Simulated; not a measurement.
# CrAs2 (C2/m): band structure with PBEsol

Aim: the band structure of CrAs2 with PBEsol.

Program: an electronic-structure code. These are calculated values, not measurements. Logs are shortened: lines on timing, memory, paths and dates and some standing lists are left out, and cuts for length are marked.

## (1) The structure

Symmetry: C2/m, No. 12, monoclinic system. Conventional cell: a = 8.846 Å, b = 3.200 Å, c = 7.406 Å, α = 90.00°, β = 120.08°, γ = 90.00°. As (site symmetry m) is surrounded by 3 As at 2.42 to 2.64 Å and 3 Cr at 2.45 to 2.50 Å. As (site symmetry m) is surrounded by 5 Cr at 2.52 to 2.65 Å and 3 As at 2.79 to 2.86 Å. Cr (site symmetry m) is surrounded by 8 As at 2.45 to 2.65 Å.

The cell comes from a database or a generator and needn't be the stable form of this composition.

## (2) Band structure, PBEsol, non-collinear spin, ferromagnetic start, spin-orbit coupling

input.yaml

```yaml
crystal:
  lattice:
    - [4.423157484, -1.5998334345, 0.0]
    - [4.423157484, 1.5998334345, 0.0]
    - [-3.7122536332, 0.0, 6.4079709839]
  atoms:
    - { symbol: As, position: [0.14904296, 0.14904296, 0.03560684] }
    - { symbol: As, position: [0.85095704, 0.85095704, 0.96439316] }
    - { symbol: As, position: [0.59577277, 0.59577277, 0.3967979] }
    - { symbol: As, position: [0.40422723, 0.40422723, 0.6032021] }
    - { symbol: Cr, position: [0.84562609, 0.84562609, 0.29843162], spin: 3.0, spin_axis: [1.732, 1.732, 1.732] }
    - { symbol: Cr, position: [0.15437391, 0.15437391, 0.70156838], spin: 3.0, spin_axis: [1.732, 1.732, 1.732] }
hamiltonian:
  xc: pbesol
  pseudopotentials: { kind: paw_fr }
magnetization:
  noncollinear: true
  spin_orbit: true
kpoints:
  mp_grid: { grid: [9, 9, 4] }
  band_path:
    path:
      - [[-0.5, -0.5, 0.5], [0.0, 0.0, 0.0], [0.0, 0.0, -0.5]]
      - [[-0.5, -0.5, 0.0], [0.0, 0.0, 0.0], [0.5, 0.0, 0.0]]
      - [[0.0, -0.5, 0.5], [0.0, 0.0, 0.0], [0.5, 0.0, -0.5]]
      - [[0.0, -0.5, 0.0], [0.0, 0.0, 0.0]]
    npoints: 14
scf:
  occupations: { method: fermi_dirac, width: 0.05 }
  n_extra_bands: 15
output:
  forces: true
  stress: true
  eigenvalues: true
  fatbands: false
```

Potentials or basis: built-in PAW.

Run with:

```console
dft run input.yaml --threads 2 --pin off --max-ram 5632MiB --backend cpu --events-out ev --progress --plain --runs-dir out
```

Output:

```text
Warning: output.stress: scf.convergence.dr2_threshold = 1e-7 eV (the SCF's general default) is looser than the 6e-10 eV advised for a printed stress (1e-10 eV for each atom of the cell: 6). What an SCF threshold leaves in a stress goes as its square root, and in the free energy as the threshold itself, and one threshold admits the most on a small cell: of the crystals measured, under no hybrid functional and no lock of the moments, on runs that ended without the residual-converged pass, on stresses that held no estimate of that error, the worst erred by over 100 MPa in a component at 1e-7 eV an atom and by under 5 at 1e-10. Set scf.convergence.dr2_threshold to 6e-10 eV or tighter. The threshold is an SCF's pass mark: one that does not reach it within its budget of iterations ends unconverged, or closes short of it on a stop that the run arms, and scf.convergence.dr2_threshold's page says what that costs each kind of run
Warning: RAYON_NUM_THREADS=2 ignored (pool sized by the plan → 2); use --threads N
scf.n_extra_bands = 15 over 88 filled bands (N_el = 88.0): the run solves 103 bands
Engine: dft, x86_64-unknown-linux-gnu
Pseudopotentials: kind: paw_fr
[... 93 lines left out ...]
       -0.000000      -3.320941       0.000000
        0.453459       0.000000      -3.515787
  P = ⅓ Tr σ = -3.0924 GPa (-30.924 kbar)
--- Band table (eV; the first three rows and the last of 163) ---
  k-point 0: bands = ["-55.7362", "-55.7362", "-55.7279", "-55.7279", "-27.9464", "-27.9464", "-27.9221", "-27.9221", "-26.9761", "-26.9761", "-26.9376", "-26.9376", "-26.8370", "-26.8370", "-26.8315", "-26.8315", "-20.9557", "-20.9557", "-20.9140", "-20.9140", "-20.8570", "-20.8570", "-20.8550", "-20.8550", "-20.7159", "-20.7159", "-20.7112", "-20.7112", "-20.7068", "-20.7068", "-20.6956", "-20.6956", "-20.2500", "-20.2500", "-20.1955", "-20.1955", "-20.1600", "-20.1600", "-20.1560", "-20.1560", "-20.1215", "-20.1215", "-20.1084", "-20.1084", "-19.9941", "-19.9941", "-19.9889", "-19.9889", "-19.9836", "-19.9836", "-19.9748", "-19.9748", "-19.9736", "-19.9736", "-19.9623", "-19.9623", "0.3450", "0.3450", "2.5134", "2.5134", "5.1301", "5.1301", "6.8231", "6.8231", "8.7826", "8.7826", "9.9972", "9.9972", "10.4607", "10.4607", "12.5005", "12.5005", "13.4057", "13.4057", "13.4589", "13.4589", "13.5680", "13.5681", "13.7379", "13.7379", "14.1833", "14.1833", "14.4080", "14.4080", "14.6039", "14.6039", "15.3997", "15.3997", "16.1243", "16.1243", "17.1524", "17.1524", "17.4750", "17.4750", "17.8694", "17.8694", "17.9148", "17.9148", "18.1509", "18.1509", "18.9750", "18.9750", "19.0611"]
  k-point 1: bands = ["-55.7361", "-55.7361", "-55.7280", "-55.7280", "-27.9461", "-27.9461", "-27.9224", "-27.9224", "-26.9757", "-26.9757", "-26.9380", "-26.9380", "-26.8369", "-26.8369", "-26.8317", "-26.8317", "-20.9557", "-20.9557", "-20.9140", "-20.9140", "-20.8570", "-20.8570", "-20.8550", "-20.8550", "-20.7159", "-20.7159", "-20.7112", "-20.7112", "-20.7068", "-20.7068", "-20.6956", "-20.6956", "-20.2500", "-20.2500", "-20.1955", "-20.1955", "-20.1600", "-20.1600", "-20.1560", "-20.1560", "-20.1215", "-20.1215", "-20.1084", "-20.1084", "-19.9941", "-19.9941", "-19.9889", "-19.9889", "-19.9836", "-19.9836", "-19.9748", "-19.9748", "-19.9736", "-19.9736", "-19.9623", "-19.9623", "0.5080", "0.5080", "2.0777", "2.0777", "5.4887", "5.4887", "6.8803", "6.8803", "8.9735", "8.9735", "10.0010", "10.0010", "10.3521", "10.3521", "12.5543", "12.5543", "12.8077", "12.8077", "13.3647", "13.3647", "13.6134", "13.6134", "13.9790", "13.9790", "14.2389", "14.2389", "14.3130", "14.3130", "14.4736", "14.4736", "15.4126", "15.4126", "16.3260", "16.3260", "16.9107", "16.9107", "17.0677", "17.0677", "17.5122", "17.5122", "17.9651", "17.9651", "18.3089", "18.3089", "18.9977", "18.9977", "19.4270"]
  k-point 2: bands = ["-55.7360", "-55.7360", "-55.7280", "-55.7280", "-27.9458", "-27.9458", "-27.9227", "-27.9227", "-26.9753", "-26.9753", "-26.9383", "-26.9383", "-26.8369", "-26.8369", "-26.8319", "-26.8319", "-20.9557", "-20.9557", "-20.9140", "-20.9140", "-20.8570", "-20.8570", "-20.8550", "-20.8550", "-20.7159", "-20.7159", "-20.7111", "-20.7111", "-20.7068", "-20.7068", "-20.6956", "-20.6956", "-20.2499", "-20.2499", "-20.1955", "-20.1955", "-20.1600", "-20.1600", "-20.1560", "-20.1560", "-20.1215", "-20.1215", "-20.1084", "-20.1084", "-19.9941", "-19.9941", "-19.9889", "-19.9889", "-19.9836", "-19.9836", "-19.9748", "-19.9748", "-19.9736", "-19.9736", "-19.9623", "-19.9623", "0.7718", "0.7718", "1.6005", "1.6005", "5.7708", "5.7708", "6.9399", "6.9399", "9.3369", "9.3369", "9.8950", "9.8950", "10.4065", "10.4065", "11.6140", "11.6140", "13.2996", "13.2996", "13.3500", "13.3500", "13.5069", "13.5069", "13.8538", "13.8538", "14.0625", "14.0625", "14.4866", "14.4866", "14.9272", "14.9272", "14.9806", "14.9806", "16.5690", "16.5690", "16.7416", "16.7416", "16.8748", "16.8748", "17.2742", "17.2742", "17.7461", "17.7461", "18.3741", "18.3741", "19.0198", "19.0198", "20.0205"]
  k-point 162: bands = ["-55.7323", "-55.7323", "-55.7244", "-55.7243", "-27.9611", "-27.9611", "-27.9402", "-27.9402", "-26.9994", "-26.9994", "-26.9668", "-26.9668", "-26.8401", "-26.8401", "-26.8301", "-26.8301", "-20.9463", "-20.9463", "-20.9248", "-20.9248", "-20.8544", "-20.8544", "-20.8520", "-20.8520", "-20.7120", "-20.7120", "-20.7103", "-20.7103", "-20.7037", "-20.7037", "-20.6965", "-20.6965", "-20.2379", "-20.2379", "-20.2116", "-20.2116", "-20.1554", "-20.1554", "-20.1476", "-20.1476", "-20.1128", "-20.1128", "-20.1097", "-20.1097", "-19.9910", "-19.9910", "-19.9877", "-19.9877", "-19.9801", "-19.9801", "-19.9768", "-19.9768", "-19.9702", "-19.9702", "-19.9596", "-19.9596", "3.3550", "3.3551", "4.0143", "4.0143", "4.8637", "4.8637", "5.3701", "5.3702", "8.9823", "8.9823", "9.4363", "9.4363", "10.2769", "10.2769", "11.1457", "11.1457", "11.8714", "11.8714", "12.2943", "12.2943", "12.8668", "12.8668", "13.1366", "13.1366", "13.5816", "13.5816", "13.9479", "13.9479", "14.4701", "14.4701", "15.4028", "15.4028", "16.1316", "16.1316", "16.2398", "16.2398", "16.4438", "16.4438", "17.0867", "17.0867", "17.2423", "17.2423", "18.0626", "18.0626", "18.3808", "18.3808", "19.0144"]
```

It took 3.7 min on 2 threads of AMD EPYC 9R45 (Zen 5), shared host; peak memory 2.5 GiB.

What came out:

```
Free energy            : -25952.3278 eV
Pressure               : -3.1 GPa
Largest force          : 0.171 eV/Å
Band gap on the k mesh : none (metal or under the smearing width)
Net moment             : 0.00 μB per cell
Absolute moment        : 0.00 μB per cell
```

Forces in eV/Å, atoms in the order of the input:
```
As   0.095  0.000  0.008
As  -0.095  0.000 -0.008
As   0.131  0.000 -0.110
As  -0.131  0.000  0.110
Cr   0.035  0.000  0.138
Cr  -0.035  0.000 -0.138
```

Levels at the corners of the path, in eV from the Fermi level:
```tsv
point	band 86	band 87	band 88	band 89	band 90	band 91
X	-0.69	-0.40	-0.40	0.78	0.78	0.83
Γ	-1.14	-0.34	-0.34	0.38	0.38	1.41
Y	-0.81	-0.76	-0.76	0.83	0.83	1.00
L	-0.63	-0.59	-0.59	-0.31	-0.31	0.95
Γ	-1.14	-0.34	-0.34	0.38	0.38	1.41
Z	-1.39	0.20	0.20	0.57	0.57	0.68
N	-1.10	-0.44	-0.44	0.27	0.27	0.58
Γ	-1.14	-0.34	-0.34	0.38	0.38	1.41
M	-1.10	-0.44	-0.44	0.27	0.27	0.58
R	-1.39	0.20	0.20	0.57	0.57	0.68
Γ	-1.14	-0.34	-0.34	0.38	0.38	1.41
```

Moments on the atoms (μB; x, y, z):
```
As  0.00 0.00 0.00
As  0.00 0.00 0.00
As  0.00 0.00 0.00
As  0.00 0.00 0.00
Cr  0.00 0.00 0.00
Cr  0.00 0.00 0.00
```

Caveat: the starting moments collapsed, and a magnetic state may lie lower; the PAW data sets come from PBE, with cores solved anew for the run's functional, which leaves a small shift of forces and pressure; the starting moments weren't kept; the thresholds are loose for stress.
